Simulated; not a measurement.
# Sn3O4: lattice vibrations and screening, part 3 of 4

Aim: for Sn3O4, find the equilibrium cell, relax to small forces and stress, compute the phonons at Γ and, if it has a gap, its response to an electric field and read the electric field gradients at the nuclei.

DFT PBEsol, scalar-relativistic, plane waves, PAW. Earlier steps stand in the parts before.

## 6. Phonons at the zone centre

Contents of input.yaml:

```yaml
crystal:
  lattice:
    - [7.0960625294, 0.0, 0.007275355]
    - [0.0, 5.7767429876, 0.0]
    - [-0.0061818856, 0.0, 6.0292420803]
  atoms:
    - { symbol: Sn, position: [0.798953803, 0.5, 0.2500000229] }
    - { symbol: Sn, position: [0.201046197, 0.5, 0.2499999771] }
    - { symbol: Sn, position: [0.201046197, 0.5, 0.7499999771] }
    - { symbol: Sn, position: [0.798953803, 0.5, 0.7500000229] }
    - { symbol: Sn, position: [0.5, 0.0, 0.0] }
    - { symbol: Sn, position: [0.5, 0.0, 0.5] }
    - { symbol: O, position: [0.7194164236, 0.2731748981, 1.0000000315] }
    - { symbol: O, position: [0.2805835764, 0.2731748981, 0.4999999685] }
    - { symbol: O, position: [0.2805835764, 0.7268251019, -3.15e-08] }
    - { symbol: O, position: [0.7194164236, 0.7268251019, 0.5000000315] }
    - { symbol: O, position: [0.2805835764, 0.2731748981, -3.15e-08] }
    - { symbol: O, position: [0.7194164236, 0.2731748981, 0.5000000315] }
    - { symbol: O, position: [0.7194164236, 0.7268251019, 1.0000000315] }
    - { symbol: O, position: [0.2805835764, 0.7268251019, 0.4999999685] }
basis:
  ecutwfc: 420
kpoints:
  mp_grid: { grid: [6, 6, 6] }
hamiltonian:
  xc: pbesol
scf:
  occupations: { method: fermi_dirac, width: 0.15 }
output:
  eigenvalues: true
phonons:
  method: dfpt
```

On the command line:

```bash
$ dft run input.yaml --threads 4 --pin off --max-ram 12288MiB --backend cpu --events-out ev --progress --plain --runs-dir out
```

The program printed:

```text
Warning: the atoms were moved onto the symmetric positions of the space group found under crystal.symmetry.tolerance 1.0e-5 (fractional; no operation is sought that the atoms, as they stand in a round, miss by more than twice it, and no atom is moved by as much as it), and the run uses the moved positions. Before a round's move an operation carried an atom to 3.80e-7 Å from where it should land, the largest such distance. Atom 6 (counting from 0) moved farthest, by 1.90e-7 Å; the longest move in fractions of the cell, of whichever atom, is 3.2e-3 of the tolerance, in 1 round. To run the atoms as typed, lower crystal.symmetry.tolerance until the operations that they miss are no longer found, or set crystal.symmetry.detect: false (a key that needs symmetry detection or time reversal refuses this as the deck is read). The positions used, in the order of the run's atom list: position: [0.798953803, 0.5, 0.25]; position: [0.201046197, 0.5, 0.25]; position: [0.201046197, 0.5, 0.75]; position: [0.798953803, 0.5, 0.75]; position: [0.5, 0.0, 0.0]; position: [0.5, 0.0, 0.5]; position: [0.7194164236, 0.2731748981, 1.0]; position: [0.2805835764, 0.2731748981, 0.5]; position: [0.2805835764, 0.7268251019, 4.381649158331782e-17]; position: [0.7194164236, 0.7268251019, 0.5]; position: [0.2805835764, 0.2731748981, 4.381649158331782e-17]; position: [0.7194164236, 0.2731748981, 0.5]; position: [0.7194164236, 0.7268251019, 1.0]; position: [0.2805835764, 0.7268251019, 0.5]; The lattice was moved too: crystal.lattice misses the space group found at crystal.symmetry.tolerance 1.0e-5 in a digit that the deck types, which is why this is a warning: making the lattice exact moves one of its numbers by a whole unit of that number's last typed decimal, or more. The operation that it misses by the most changes a squared length by the fraction 1.01e-7. The run uses the lattice that is a stretch of the typed one, with no rotation, onto the one that keeps every operation to a double's rounding (on a very oblique basis the stretch itself rounds by more); the deck's lattice vector that moved farthest moved by 1.80e-7 Å. To run the lattice as typed, set crystal.symmetry.tolerance under 1.01e-7, the least fraction by which an operation that the lattice misses changes a squared length (the same key also sets how far an atom may lie from its image, so lowering it can lose operations that the atoms keep only within it), or set crystal.symmetry.detect: false, as for the atoms. crystal.lattice made exact, in Å and degrees: [[7.096062529215473, 3.9962921698809383e-23, 0.007275534976999272], [3.253283653761646e-23, 5.7767429876, 6.671261121366159e-26], [-0.006181732680702428, 3.481411749297819e-26, 6.02924208045679]]. Pasted over the deck's crystal.lattice, beside positions in fractional coordinates, it runs the same cell (given as lengths and angles, that cell in the form's own orientation, a rigid turn of the misfit's size from the one run here, for which a checkpoint.post_process_only pass over this run's state can be refused: where this run relaxes nothing, give such a pass this deck's own crystal.lattice, as typed; behind a relaxation, as crystal.lattice, the state's own cell, identity.cell in its checkpoint.json), and a matrix so pasted ends this notice, except on a very skew basis of the lattice, where the rounding of the pasted numbers themselves can read as a misfit: the cell is then moved again, and that move is told again. The lattice as run is in this notice's lattice.as_run_ang field (Run.prep()["deck_notices"] in Python, the deck_notice line of an events file, deck_notices of dft run --dry-run=json, or deck_notices in record.json in the deck's checkpoint.write directory).
Warning: RAYON_NUM_THREADS=4 ignored (pool sized by the plan → 4); use --threads N
band count auto-derived: 82 (N_el = 132.0; filled up to band 66; 80 by the electrons, moments and atoms)
Engine: dft, aarch64-unknown-linux-gnu
Pseudopotentials: kind: paw
Pseudopotential: Sn, paw, valence charge 14, recommended cutoff 420 eV (normal), Sn.paw
Pseudopotential: O, paw, valence charge 6, recommended cutoff 420 eV (normal), O.paw
Functional definition: PBEsol
  exchange = pbesol_x
  correlation = pbesol_c
Crystal: 14 atoms, lattice volume = 247.152 Å³
Basis set: ecut = 420 eV, 4849 PW (Γ), exchange–correlation on 96×80×96 points (8 copies of the dense FFT grid, shifted against one another)
Bands: 82, of which v1, the nominal top of the filled ones, is band 66 counted from 1 (65 counted from 0)
Symmetry: 16 space group operations
k-points: 112 of 216 (irreducible under 1 space group operation, time reversal used)
Non-local potential: Sn, projectors of the file, l = 0: 2, l = 1: 2, l = 2: 2, l = 3: 2
Non-local potential: O, projectors of the file, l = 0: 2, l = 1: 2, l = 2: 1
PAW form: soft (Blöchl's): semilocal exchange-correlation on the pseudo side does not see the compensation charge
PAW frozen core: Sn, regenerated for the run's functional, and the local potential with it (the file was generated under x = pbe(κ = 0.804, μ = 0.2195149727645171), c = pbe(β = 0.06672455060314922))
PAW frozen core: O, regenerated for the run's functional, and the local potential with it (the file was generated under x = pbe(κ = 0.804, μ = 0.2195149727645171), c = pbe(β = 0.06672455060314922))
PAW one-centre angular grid: Sn, 590 points (default); XC on 64 Gauss nodes
PAW one-centre angular grid: O, 110 points (default); XC on 64 Gauss nodes
Initial density: superposition of atomic densities (neutral atoms: chi_scale 0, normalization atom), corrected by the library's trained network
Initial wavefunctions: pseudopotential atomic-orbital guess
Functional: x = pbesol(κ = 0.804, μ = 0.12345679012345678), c = pbesol(β = 0.046)
SCF iter   1: F=—  HF=-40182.190081 eV  |F-HF|=—  |Δ(HF+E_count)|=         —  Δρ=1.33e-2  dr2=4.14e-1  ethr=1.77e-3  ⟨swp⟩=6.4  Hψ=37945  notcnv=0  defer=40
preconditioner: auto → none  [metal: Δε(μ)=0.095 eV  Ē_g=18.355 eV  σ=0.150 eV  W_gap=0.16  n_scr=64 (ndim 8)  ℏωp=27.1 eV  f_vac=0.158  D(μ)=0.58/eV (n_scr^D=0)  sad-step TF]
SCF iter   2: F=—  HF=-40182.099603 eV  |F-HF|=—  |Δ(HF+E_count)|=   9.05e-2  Δρ=2.78e-3  dr2=3.64e-2  ethr=3.13e-4  ⟨swp⟩=2.0  Hψ=14365  notcnv=0  defer=320
SCF iter   3: F=—  HF=-40182.092267 eV  |F-HF|=—  |Δ(HF+E_count)|=   7.34e-3  Δρ=1.11e-3  dr2=9.65e-3  ethr=2.76e-5  ⟨swp⟩=2.0  Hψ=12006  notcnv=0  defer=320
SCF iter   4: F=—  HF=-40182.090556 eV  |F-HF|=—  |Δ(HF+E_count)|=   1.71e-3  Δρ=6.63e-4  dr2=1.56e-3  ethr=7.31e-6  ⟨swp⟩=2.9  Hψ=17412  notcnv=0  defer=322
SCF iter   5: F=—  HF=-40182.090497 eV  |F-HF|=—  |Δ(HF+E_count)|=   5.90e-5  Δρ=3.03e-4  dr2=2.53e-4  ethr=1.18e-6  ⟨swp⟩=2.3  Hψ=12580  notcnv=0  defer=326
SCF iter   6: F=—  HF=-40182.090531 eV  |F-HF|=—  |Δ(HF+E_count)|=   3.37e-5  Δρ=7.04e-5  dr2=1.41e-5  ethr=1.92e-7  ⟨swp⟩=2.0  Hψ=11759  notcnv=0  defer=326
SCF iter   7: F=—  HF=-40182.090525 eV  |F-HF|=—  |Δ(HF+E_count)|=   5.29e-6  Δρ=1.38e-5  dr2=4.32e-7  ethr=1.07e-8  ⟨swp⟩=3.0  Hψ=17988  notcnv=0  defer=326
SCF iter   8: F=—  HF=-40182.090527 eV  |F-HF|=—  |Δ(HF+E_count)|=   1.11e-6  Δρ=2.20e-6  dr2=8.52e-9  ethr=3.27e-10  ⟨swp⟩=2.0  Hψ=12253  notcnv=0  defer=367
SCF iter   9: F=—  HF=-40182.090527 eV  |F-HF|=—  |Δ(HF+E_count)|=   1.42e-8  Δρ=5.20e-7  dr2=4.00e-10  ethr=6.46e-12  ⟨swp⟩=2.0  Hψ=13714  notcnv=0  defer=367
SCF iter  10: F=-40182.090527 eV  HF=-40182.090527 eV  |F-HF|=1.46e-11  |Δ(HF+E_count)|=  4.51e-10  Δρ=7.10e-8  dr2=9.37e-12  ethr=1.00e-12  ⟨swp⟩=12.9  Hψ=57284  notcnv=0
SCF 1 converged in 10 iterations: F = -40182.090527 eV  dr2 = 9.37e-12
DFPT response loops at Γ: preconditioner auto → none (partly filled bands, converged f_vac=0.160); β = 0.50; Broyden in place of MSR1
SCF converged after 10 iterations
Free energy (F): -40182.090527 eV
Harris-Foulkes:  -40182.090527 eV  (|F-HF|=1.46e-11)
Internal energy: -40182.040492 eV  (E = F + TS)
E sigma→0 (E₀):  -40182.065509 eV
Entropy (-TS):   -0.050034 eV (-3.574 meV/atom)
Fermi energy:    7.680146 eV
--- Per-component energies (eV) ---
  E_band       = -806.786047
  E_kinetic    = 2522.781937
  E_local      = -10687.468373  (includes V_loc(G=0)·N_el)
  E_nonlocal   = 213.651411
  E_hartree    = 5463.329771
  E_xc         = -2846.999585
  E_vxc        = -1317.384759  (∫ρ·V_xc dr)
  E_paw        = -25642.349506  (= ΣΔE_a)
  E_vpaw       = -2465.045099  (= ΣTr[D̂ρ^β])
  E_aug_tail   = 0.019193  (compensation charges beyond the density's cutoff)
  E_ewald      = -9206.996682
  E_core_change = 1.991342  (= ΣΔE_core)
  E_smearing   = -0.050034  (= −TS)
  E_closure    = 0.000000  (closes the sum)
  Σ components = -40182.090527   (vs F -40182.090527, Δ=0.00e0)
--- Band table (eV; the first three rows and the last of 112) ---
  k-point 0: bands = ["-14.6552", "-14.6338", "-14.5259", "-14.3744", "-14.2166", "-14.0869", "-14.0345", "-14.0329", "-13.9849", "-13.9335", "-13.9139", "-13.8704", "-13.8645", "-13.8533", "-13.8191", "-13.8039", "-13.7713", "-13.7480", "-13.6661", "-13.6254", "-13.4854", "-13.4740", "-13.4178", "-13.2753", "-13.2721", "-13.2529", "-13.2372", "-13.1380", "-13.1365", "-13.1247", "-11.4313", "-11.1270", "-10.7257", "-10.6365", "-10.5059", "-10.0051", "-9.2369", "-8.8251", "-2.1893", "-1.1193", "-0.0958", "-0.0182", "0.1863", "1.3418", "1.7445", "2.0513", "2.3593", "2.3677", "2.5874", "3.5438", "3.8787", "3.9571", "4.0903", "4.1366", "4.1945", "4.5608", "4.9289", "5.0234", "5.2008", "5.2549", "5.3229", "5.6260", "5.7240", "5.9196", "7.0943", "7.1758", "7.6153", "7.9021", "10.0070", "10.0494", "10.3092", "10.9385", "11.5856", "13.0393", "13.2371", "13.3817", "13.7085", "13.8846", "14.2380", "14.5151", "14.5452", "15.3918"]
  k-point 1: bands = ["-14.6188", "-14.5963", "-14.4913", "-14.3347", "-14.2127", "-14.0787", "-14.0592", "-14.0446", "-14.0390", "-13.9243", "-13.9163", "-13.8938", "-13.8896", "-13.8492", "-13.8177", "-13.8071", "-13.7814", "-13.7533", "-13.6953", "-13.6646", "-13.4749", "-13.4499", "-13.4200", "-13.2663", "-13.2633", "-13.2517", "-13.2383", "-13.1476", "-13.1475", "-13.1458", "-11.3906", "-11.0972", "-10.7820", "-10.6736", "-10.4133", "-9.9225", "-9.3188", "-8.9034", "-2.1093", "-1.0576", "-0.0945", "0.0048", "0.2070", "1.3850", "1.7018", "2.1965", "2.4246", "2.4920", "2.5096", "3.4825", "3.7311", "3.7517", "3.9351", "4.1351", "4.2407", "4.8766", "4.8811", "4.9231", "4.9797", "5.0762", "5.3439", "5.6049", "5.7378", "5.9057", "6.0931", "7.5418", "8.2352", "8.5124", "10.1965", "10.2803", "10.3108", "10.9837", "11.6874", "12.9474", "13.0118", "13.3718", "13.7280", "13.8797", "14.4985", "14.5060", "14.5708", "14.7617"]
  k-point 2: bands = ["-14.5154", "-14.4895", "-14.4009", "-14.2300", "-14.2246", "-14.1896", "-14.1677", "-14.0683", "-14.0366", "-13.9404", "-13.9251", "-13.9224", "-13.8938", "-13.8398", "-13.8287", "-13.8158", "-13.7885", "-13.7794", "-13.7662", "-13.7468", "-13.4550", "-13.4265", "-13.3851", "-13.2486", "-13.2418", "-13.2417", "-13.2390", "-13.2100", "-13.1732", "-13.1711", "-11.2760", "-11.0142", "-10.9273", "-10.7711", "-10.1696", "-9.7014", "-9.5426", "-9.1161", "-1.8769", "-1.1582", "0.0605", "0.1967", "0.2550", "1.3192", "1.6069", "2.5565", "2.5608", "2.5751", "2.9264", "2.9533", "3.3742", "3.3745", "3.9981", "4.1074", "4.2811", "4.3689", "4.7355", "4.7717", "4.8594", "4.8675", "5.3979", "5.5486", "5.7727", "5.8687", "6.0700", "7.2796", "8.9470", "10.0242", "10.1611", "10.5194", "10.9414", "11.1515", "12.0095", "12.5141", "12.8360", "13.2695", "13.4562", "13.7788", "14.0325", "14.1920", "14.3046", "14.5010"]
  k-point 111: bands = ["-14.3414", "-14.3414", "-14.3299", "-14.3299", "-14.3055", "-14.3055", "-14.1180", "-14.1180", "-13.9961", "-13.9961", "-13.9259", "-13.9259", "-13.8404", "-13.8404", "-13.8392", "-13.8392", "-13.8273", "-13.8273", "-13.7762", "-13.7762", "-13.5113", "-13.5113", "-13.2656", "-13.2656", "-13.2441", "-13.2441", "-13.2088", "-13.2088", "-13.2050", "-13.2050", "-10.9567", "-10.9567", "-10.6411", "-10.6411", "-9.9436", "-9.9436", "-9.8352", "-9.8352", "-0.4146", "-0.4146", "0.3068", "0.3068", "0.3638", "0.3638", "2.0124", "2.0124", "2.5385", "2.5385", "2.8846", "2.8846", "3.1040", "3.1040", "3.6473", "3.6473", "3.8436", "3.8436", "3.8674", "3.8674", "4.9843", "4.9843", "5.1317", "5.1317", "6.3395", "6.3395", "7.3520", "7.3520", "9.6032", "9.6032", "11.6198", "11.6198", "12.0447", "12.0447", "12.0608", "12.0608", "12.2765", "12.2765", "12.8945", "12.8945", "13.5159", "13.5159", "14.0490", "14.0490"]
--- Phonons (Γ-DFPT): 9 representative perturbations + reference, on 112 of 216 k-points (Σ response iterations 35) ---
  k mesh reduced under 1 symmetry operation, with k and −k counted as one. Each operation leaves every solved perturbation unchanged. A smaller set is not used because it would not reduce the number of displacements times k-points to solve
  ASR residual: 1.169e-4 → 0.000e0 eV/Å²; symmetrization residual: 8.389e-6 eV/Å²
  ASR residual per site (eV/Å²): 6.90e-5 6.90e-5 6.90e-5 6.90e-5 1.17e-4 1.17e-4 9.76e-5 9.76e-5 9.76e-5 9.76e-5 9.76e-5 9.76e-5 9.76e-5 9.76e-5
  Γ frequencies (cm⁻¹): -13.72 0.00 0.00 0.00 52.52 66.95 67.24 97.22 99.07 102.73 108.12 131.00 139.83 160.86 162.83 171.18 183.55 189.56 197.39 201.88 211.89 222.84 235.23 287.72 288.18 332.11 349.68 354.28 408.87 420.84 444.94 456.86 468.72 470.98 475.66 482.43 488.11 527.50 544.74 547.63 560.93 615.68
  non-analytic LO–TO correction: not included (Born effective charges unavailable; polar crystals: no LO–TO splitting at Γ)
```

Wall time 13 min (4 threads of Arm Neoverse V2, shared host); peak memory 6.6 GiB.

The optical modes at Γ, the three translations left out (i: imaginary):

| cm⁻¹ | THz | modes |
| --- | --- | --- |
| 14i | 0.41i | 1 |
| 53 | 1.57 | 1 |
| 67 | 2.01 | 1 |
| 67 | 2.02 | 1 |
| 97 | 2.91 | 1 |
| 99 | 2.97 | 1 |
| 103 | 3.08 | 1 |
| 108 | 3.24 | 1 |
| 131 | 3.93 | 1 |
| 140 | 4.19 | 1 |
| 161 | 4.82 | 1 |
| 163 | 4.88 | 1 |
| 171 | 5.13 | 1 |
| 184 | 5.50 | 1 |
| 190 | 5.68 | 1 |
| 197 | 5.92 | 1 |
| 202 | 6.05 | 1 |
| 212 | 6.35 | 1 |
| 223 | 6.68 | 1 |
| 235 | 7.05 | 1 |
| 288 | 8.63 | 1 |
| 288 | 8.64 | 1 |
| 332 | 9.96 | 1 |
| 350 | 10.48 | 1 |
| 354 | 10.62 | 1 |
| 409 | 12.26 | 1 |
| 421 | 12.62 | 1 |
| 445 | 13.34 | 1 |
| 457 | 13.70 | 1 |
| 469 | 14.05 | 1 |
| 471 | 14.12 | 1 |
| 476 | 14.26 | 1 |
| 482 | 14.46 | 1 |
| 488 | 14.63 | 1 |
| 528 | 15.81 | 1 |
| 545 | 16.33 | 1 |
| 548 | 16.42 | 1 |
| 561 | 16.82 | 1 |
| 616 | 18.46 | 1 |

(Continued in part 4 of 4.)
